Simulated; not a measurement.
# LiIn: a listed cell, distorted in several ways, part 2 of 2

Aim: see how energy, forces, stress and gap of LiIn answer to swapped elements, distortions that keep the symmetry. Nothing is relaxed unless a step says so.

DFT PBEsol, scalar-relativistic, plane waves, PAW. Earlier steps stand in the parts before.

## 5. Substitution of an element, cell strained: In → Ga, first probe

What differs from the listed cell: Ga takes all sites of In, and lengths are scaled by 0.956 as a first guess of the size; strain xx, yy, zz, yz, xz, xy = -1.0, -1.0, -1.0, +0.0, +0.0, +0.0 %.

input.yaml reads:

```yaml
crystal:
  lattice:
    - [0.0, 3.209842844, 3.209842844]
    - [3.209842844, 0.0, 3.209842844]
    - [3.209842844, 3.209842844, 0.0]
  atoms:
    - { symbol: Li, position: [0.0, 0.0, 0.0] }
    - { symbol: Li, position: [0.25, 0.25, 0.25] }
    - { symbol: Ga, position: [0.5, 0.5, 0.5] }
    - { symbol: Ga, position: [0.75, 0.75, 0.75] }
basis:
  ecutwfc: 420
kpoints:
  mp_grid: { grid: [6, 6, 6] }
hamiltonian:
  xc: pbesol
scf:
  occupations: { method: gaussian, width: 0.1 }
output:
  forces: true
  stress: true
  eigenvalues: true
```

The run is started by

```bash
dft run input.yaml --threads 1 --pin off --max-ram 1331MiB --backend cpu --events-out ev --progress --plain --runs-dir out
```

Log, shortened:

```text
[...]
SCF converged after 6 iterations
Free energy (F): -7893.573304 eV
[...]
E sigma→0 (E₀):  -7893.569060 eV
Entropy (-TS):   -0.008489 eV (-2.122 meV/atom)
Fermi energy:    6.958251 eV
[...]
--- Forces (eV/Å), atoms counted from 1 ---
  atom   1  Li     0.00000000    -0.00000000    -0.00000000
  atom   2  Li     0.00000000     0.00000000    -0.00000000
  atom   3  Ga    -0.00000000    -0.00000000     0.00000000
  atom   4  Ga     0.00000000    -0.00000000     0.00000000
[...]
--- Stress (GPa, compression-positive) ---
       -4.302097       0.000000       0.000000
        0.000000      -4.302097       0.000000
        0.000000      -0.000000      -4.302097
  P = ⅓ Tr σ = -4.3021 GPa (-43.021 kbar)
--- Band table (eV; the first three rows and the last of 16) ---
  k-point 0: bands = ["-39.6172", "-39.5809", "-8.2190", "-8.2190", "-8.2190", "-8.1997", "-8.1997", "-8.0318", "-8.0318", "-8.0318", "-8.0000", "-8.0000", "-2.7037", "6.9535", "7.6290", "7.6290", "7.6290", "8.1723", "8.1723", "8.1723"]
[...]
```

Run time: 2.3 s. Hardware: 1 thread of an x86-64 CPU, shared host; peak memory 0.38 GiB.

## 6. One element swapped, cell strained: In → Ga

input.yaml: that of step 5 with these lines changed.

```diff
@@ -13,3 +13,3 @@
 kpoints:
-  mp_grid: { grid: [6, 6, 6] }
+  mp_grid: { grid: [12, 12, 12] }
 hamiltonian:
```

The run is started by

```bash
dft run input.yaml --threads 1 --pin off --max-ram 1331MiB --backend cpu --events-out ev --progress --plain --runs-dir out
```

Log, shortened:

```text
Warning: RAYON_NUM_THREADS=1 ignored (pool sized by the plan → 1); use --threads N
[...]
Pseudopotentials: kind: paw
Pseudopotential: Li, paw, valence charge 3, recommended cutoff 420 eV (normal), Li.paw
Pseudopotential: Ga, paw, valence charge 13, recommended cutoff 420 eV (normal), Ga.paw
Functional definition: PBEsol
[...]
Crystal: 4 atoms, lattice volume = 66.143 Å³
Basis set: ecut = 420 eV, 1291 PW (Γ), exchange–correlation on 64×64×64 points (8 copies of the dense FFT grid, shifted against one another)
Bands: 20, of which v1, the nominal top of the filled ones, is band 16 counted from 1 (15 counted from 0)
Symmetry: 48 space group operations
Space group: Fd-3m (ITA 227), of the structure as read, at distance tolerance 4.0e-5 Å
k-points: 72 of 1728
[...]
SCF iter   1: F=—  HF=-7893.648524 eV  |F-HF|=—  |Δ(HF+E_count)|=         —  Δρ=2.60e-3  dr2=1.61e-3  ethr=1.77e-3  ⟨swp⟩=5.3  Hψ=5973  notcnv=0
[...]
SCF converged after 7 iterations
Free energy (F): -7893.646421 eV
[...]
E sigma→0 (E₀):  -7893.644911 eV
Entropy (-TS):   -0.003020 eV (-0.755 meV/atom)
Fermi energy:    7.042103 eV
[...]
--- Forces (eV/Å), atoms counted from 1 ---
  atom   1  Li     0.00000000    -0.00000000    -0.00000000
  atom   2  Li     0.00000000     0.00000000     0.00000000
  atom   3  Ga     0.00000000     0.00000000     0.00000000
  atom   4  Ga     0.00000000     0.00000000     0.00000000
[...]
--- Stress (GPa, compression-positive) ---
       -4.493949       0.000000      -0.000000
        0.000000      -4.493949      -0.000000
        0.000000       0.000000      -4.493949
  P = ⅓ Tr σ = -4.4939 GPa (-44.939 kbar)
--- Band table (eV; the first three rows and the last of 72) ---
  k-point 0: bands = ["-39.5922", "-39.5559", "-8.2378", "-8.2378", "-8.2378", "-8.2183", "-8.2183", "-8.0505", "-8.0505", "-8.0505", "-8.0187", "-8.0187", "-2.7117", "6.9409", "7.6200", "7.6200", "7.6200", "8.1689", "8.1689", "8.1689"]
[...]
```

It took 5.6 s on 1 thread of an x86-64 CPU, shared host; peak memory 0.43 GiB.

## 7. Changed: ecutrho_ratio 12, xc revpbe, dispersion d3bjatm, ecutwfc left out

input.yaml: that of step 6 with these lines changed.

```diff
@@ -11,3 +11,3 @@
 basis:
-  ecutwfc: 420
+  ecutrho_ratio: 12
 kpoints:
@@ -15,3 +15,4 @@
 hamiltonian:
-  xc: pbesol
+  xc: revpbe
+  dispersion: d3bjatm
 scf:
@@ -20,3 +21,3 @@
   forces: true
+  eigenvalues: true
   stress: true
-  eigenvalues: true
```

The run is started by

```bash
dft run input.yaml --threads 1 --pin off --max-ram 1331MiB --backend cpu --events-out ev --progress --plain --runs-dir out
```

Log, shortened:

```text
Warning: RAYON_NUM_THREADS=1 ignored (pool sized by the plan → 1); use --threads N
[...]
Pseudopotentials: kind: paw
Pseudopotential: Li, paw, valence charge 3, recommended cutoff 420 eV (normal), Li.paw
Pseudopotential: Ga, paw, valence charge 13, recommended cutoff 420 eV (normal), Ga.paw
Functional definition: revPBE
[...]
Crystal: 4 atoms, lattice volume = 66.143 Å³
Basis set: ecut = 420 eV, 1291 PW (Γ), exchange–correlation on 108×108×108 points (8 copies of the dense FFT grid, shifted against one another)
Bands: 20, of which v1, the nominal top of the filled ones, is band 16 counted from 1 (15 counted from 0)
Symmetry: 48 space group operations
Space group: Fd-3m (ITA 227), of the structure as read, at distance tolerance 4.0e-5 Å
k-points: 72 of 1728
[...]
SCF iter   1: F=—  HF=-7987.693534 eV  |F-HF|=—  |Δ(HF+E_count)|=         —  Δρ=2.06e-3  dr2=1.71e-3  ethr=1.77e-3  ⟨swp⟩=5.3  Hψ=5950  notcnv=0
[...]
SCF converged after 6 iterations
Free energy (F): -7987.691129 eV
[...]
E sigma→0 (E₀):  -7987.689633 eV
Entropy (-TS):   -0.002991 eV (-0.748 meV/atom)
Fermi energy:    7.250863 eV
[...]
--- Forces (eV/Å), atoms counted from 1 ---
  atom   1  Li     0.00000000    -0.00000000     0.00000000
  atom   2  Li     0.00000000    -0.00000000    -0.00000000
  atom   3  Ga     0.00000000     0.00000000     0.00000000
  atom   4  Ga     0.00000000     0.00000000     0.00000000
[...]
--- Stress (GPa, compression-positive) ---
       -6.253435      -0.000000       0.000000
        0.000000      -6.253435       0.000000
       -0.000000      -0.000000      -6.253435
  P = ⅓ Tr σ = -6.2534 GPa (-62.534 kbar)
--- Band table (eV; the first three rows and the last of 72) ---
  k-point 0: bands = ["-40.1991", "-40.1656", "-8.0530", "-8.0530", "-8.0530", "-8.0343", "-8.0343", "-7.8672", "-7.8672", "-7.8672", "-7.8357", "-7.8357", "-2.5062", "7.2273", "7.8178", "7.8178", "7.8178", "8.3733", "8.3733", "8.3733"]
[...]
```

It took 6.4 s on 1 thread of an x86-64 CPU, shared host; peak memory 0.56 GiB.

```
    run     ending   energy change  pressure (GPa)  gap (eV)  force (eV/Å)  cycles   time
 step 6  converged               -            -4.5      0.00          0.00       7  5.6 s
variant  converged  not comparable            -6.3      0.00          0.00       6  6.4 s
```

Total energies don't compare across a change of functional; the pressure goes from -4.5 to -6.3 GPa. The numerical grids and dispersion term changed too.

## 8. A change within the space group

Against the listed cell: strain xx, yy, zz, yz, xz, xy = +1.5, +1.5, +1.5, +0.0, +0.0, +0.0 %.

input.yaml reads:

```yaml
crystal:
  lattice:
    - [0.0, 3.44416644, 3.44416644]
    - [3.44416644, 0.0, 3.44416644]
    - [3.44416644, 3.44416644, 0.0]
  atoms:
    - { symbol: Li, position: [0.0, 0.0, 0.0] }
    - { symbol: Li, position: [0.25, 0.25, 0.25] }
    - { symbol: In, position: [0.5, 0.5, 0.5] }
    - { symbol: In, position: [0.75, 0.75, 0.75] }
basis:
  ecutwfc: 420
kpoints:
  mp_grid: { grid: [12, 12, 12] }
hamiltonian:
  xc: pbesol
scf:
  occupations: { method: gaussian, width: 0.1 }
output:
  forces: true
  stress: true
  eigenvalues: true
```

The run is started by

```bash
dft run input.yaml --threads 1 --pin off --max-ram 1331MiB --backend cpu --events-out ev --progress --plain --runs-dir out
```

Log, shortened:

```text
Warning: RAYON_NUM_THREADS=1 ignored (pool sized by the plan → 1); use --threads N
[...]
Pseudopotentials: kind: paw
Pseudopotential: Li, paw, valence charge 3, recommended cutoff 420 eV (normal), Li.paw
Pseudopotential: In, paw, valence charge 13, recommended cutoff 420 eV (normal), In.paw
Functional definition: PBEsol
[...]
Crystal: 4 atoms, lattice volume = 81.711 Å³
Basis set: ecut = 420 eV, 1639 PW (Γ), exchange–correlation on 72×72×72 points (8 copies of the dense FFT grid, shifted against one another)
Bands: 20, of which v1, the nominal top of the filled ones, is band 16 counted from 1 (15 counted from 0)
Symmetry: 48 space group operations
Space group: Fd-3m (ITA 227), of the structure as read, at distance tolerance 4.3e-5 Å
k-points: 72 of 1728
[...]
SCF iter   1: F=—  HF=-11458.006577 eV  |F-HF|=—  |Δ(HF+E_count)|=         —  Δρ=3.22e-3  dr2=4.15e-3  ethr=1.77e-3  ⟨swp⟩=5.4  Hψ=6802  notcnv=0
[...]
SCF converged after 7 iterations
Free energy (F): -11458.003091 eV
[...]
E sigma→0 (E₀):  -11458.001009 eV
Entropy (-TS):   -0.004164 eV (-1.041 meV/atom)
Fermi energy:    7.884751 eV
[...]
--- Forces (eV/Å), atoms counted from 1 ---
  atom   1  Li     0.00000000    -0.00000000    -0.00000000
  atom   2  Li    -0.00000000    -0.00000000    -0.00000000
  atom   3  In    -0.00000000     0.00000000    -0.00000000
  atom   4  In     0.00000000     0.00000000     0.00000000
[...]
--- Stress (GPa, compression-positive) ---
       -1.641056       0.000000      -0.000000
        0.000000      -1.641056      -0.000000
        0.000000       0.000000      -1.641056
  P = ⅓ Tr σ = -1.6411 GPa (-16.411 kbar)
--- Band table (eV; the first three rows and the last of 72) ---
  k-point 0: bands = ["-39.0061", "-38.9894", "-7.2135", "-7.2135", "-7.2135", "-7.1663", "-7.1663", "-6.8399", "-6.8399", "-6.8399", "-6.7861", "-6.7861", "-1.1563", "8.2090", "8.5589", "8.5589", "8.5589", "8.9564", "8.9564", "8.9564"]
[...]
```

Run time: 7.5 s. Hardware: 1 thread of an x86-64 CPU, shared host; peak memory 0.47 GiB.

## 9. Changed: xc_grid 1

input.yaml: that of step 8 with these lines changed.

```diff
@@ -12,2 +12,3 @@
   ecutwfc: 420
+  xc_grid: 1
 kpoints:
@@ -20,3 +21,3 @@
   forces: true
+  eigenvalues: true
   stress: true
-  eigenvalues: true
```

The run is started by

```bash
dft run input.yaml --threads 1 --pin off --max-ram 1331MiB --backend cpu --events-out ev --progress --plain --runs-dir out
```

Log, shortened:

```text
Warning: RAYON_NUM_THREADS=1 ignored (pool sized by the plan → 1); use --threads N
[...]
Pseudopotentials: kind: paw
Pseudopotential: Li, paw, valence charge 3, recommended cutoff 420 eV (normal), Li.paw
Pseudopotential: In, paw, valence charge 13, recommended cutoff 420 eV (normal), In.paw
Functional definition: PBEsol
[...]
Crystal: 4 atoms, lattice volume = 81.711 Å³
Basis set: ecut = 420 eV, 1639 PW (Γ)
Bands: 20, of which v1, the nominal top of the filled ones, is band 16 counted from 1 (15 counted from 0)
Symmetry: 48 space group operations
Space group: Fd-3m (ITA 227), of the structure as read, at distance tolerance 4.3e-5 Å
k-points: 72 of 1728
[...]
SCF iter   1: F=—  HF=-11458.006578 eV  |F-HF|=—  |Δ(HF+E_count)|=         —  Δρ=3.22e-3  dr2=4.15e-3  ethr=1.77e-3  ⟨swp⟩=5.4  Hψ=6802  notcnv=0
[...]
SCF iter   7: F=-11458.003089 eV  HF=-11458.003089 eV  |F-HF|=8.44e-9  |Δ(HF+E_count)|=   4.99e-7  Δρ=4.39e-6  dr2=8.99e-9  ethr=3.13e-10  ⟨swp⟩=3.4  Hψ=6126  notcnv=0
[...]
SCF converged after 7 iterations
Free energy (F): -11458.003089 eV
[...]
E sigma→0 (E₀):  -11458.001008 eV
Entropy (-TS):   -0.004164 eV (-1.041 meV/atom)
Fermi energy:    7.884754 eV
[...]
--- Forces (eV/Å), atoms counted from 1 ---
  atom   1  Li    -0.00000000     0.00000000    -0.00000000
  atom   2  Li     0.00000000    -0.00000000    -0.00000000
  atom   3  In     0.00000000     0.00000000    -0.00000000
  atom   4  In     0.00000000     0.00000000     0.00000000
[...]
--- Stress (GPa, compression-positive) ---
       -1.641086       0.000000      -0.000000
        0.000000      -1.641086      -0.000000
       -0.000000      -0.000000      -1.641086
  P = ⅓ Tr σ = -1.6411 GPa (-16.411 kbar)
--- Band table (eV; the first three rows and the last of 72) ---
  k-point 0: bands = ["-39.0061", "-38.9894", "-7.2135", "-7.2135", "-7.2135", "-7.1663", "-7.1663", "-6.8399", "-6.8399", "-6.8399", "-6.7861", "-6.7861", "-1.1563", "8.2090", "8.5589", "8.5589", "8.5589", "8.9564", "8.9564", "8.9564"]
[...]
```

Run time: 8.2 s. Hardware: 1 thread of an x86-64 CPU, shared host; peak memory 0.46 GiB.

```
    run     ending  energy change  pressure (GPa)  gap (eV)  force (eV/Å)  cycles   time
 step 8  converged              0            -1.6      0.00          0.00       7  7.5 s
variant  converged   0.0 meV/atom            -1.6      0.00          0.00       7  8.2 s
```

Changing the numerical grids leaves the energy as it was (0.0 meV/atom).

## 10. Results

What follows sums up all 2 parts.

| step | case | energy (meV/atom) | pressure (GPa) | largest force (eV/Å) | gap on the mesh (eV) |
| --- | --- | --- | --- | --- | --- |
| 2 | a change within the space group | +0.0 | -3.2 | 0.00 | 0.00 |
| 6 | one element swapped, cell strained: In → Ga | n/a | -4.5 | 0.00 | 0.00 |
| 8 | a change within the space group | -19.3 | -1.6 | 0.00 | 0.00 |

Energies are counted from step 2, with the smearing taken to zero. Other atoms or functionals have another zero of energy (n/a). A gap of 0.00 means none on the mesh at this level.

What this shows: The distorted cells of the listed formula and level show no gap on the mesh.

These are semilocal Kohn-Sham gaps, which aren't the measured quantity. Such gaps usually fall short of the measured ones.
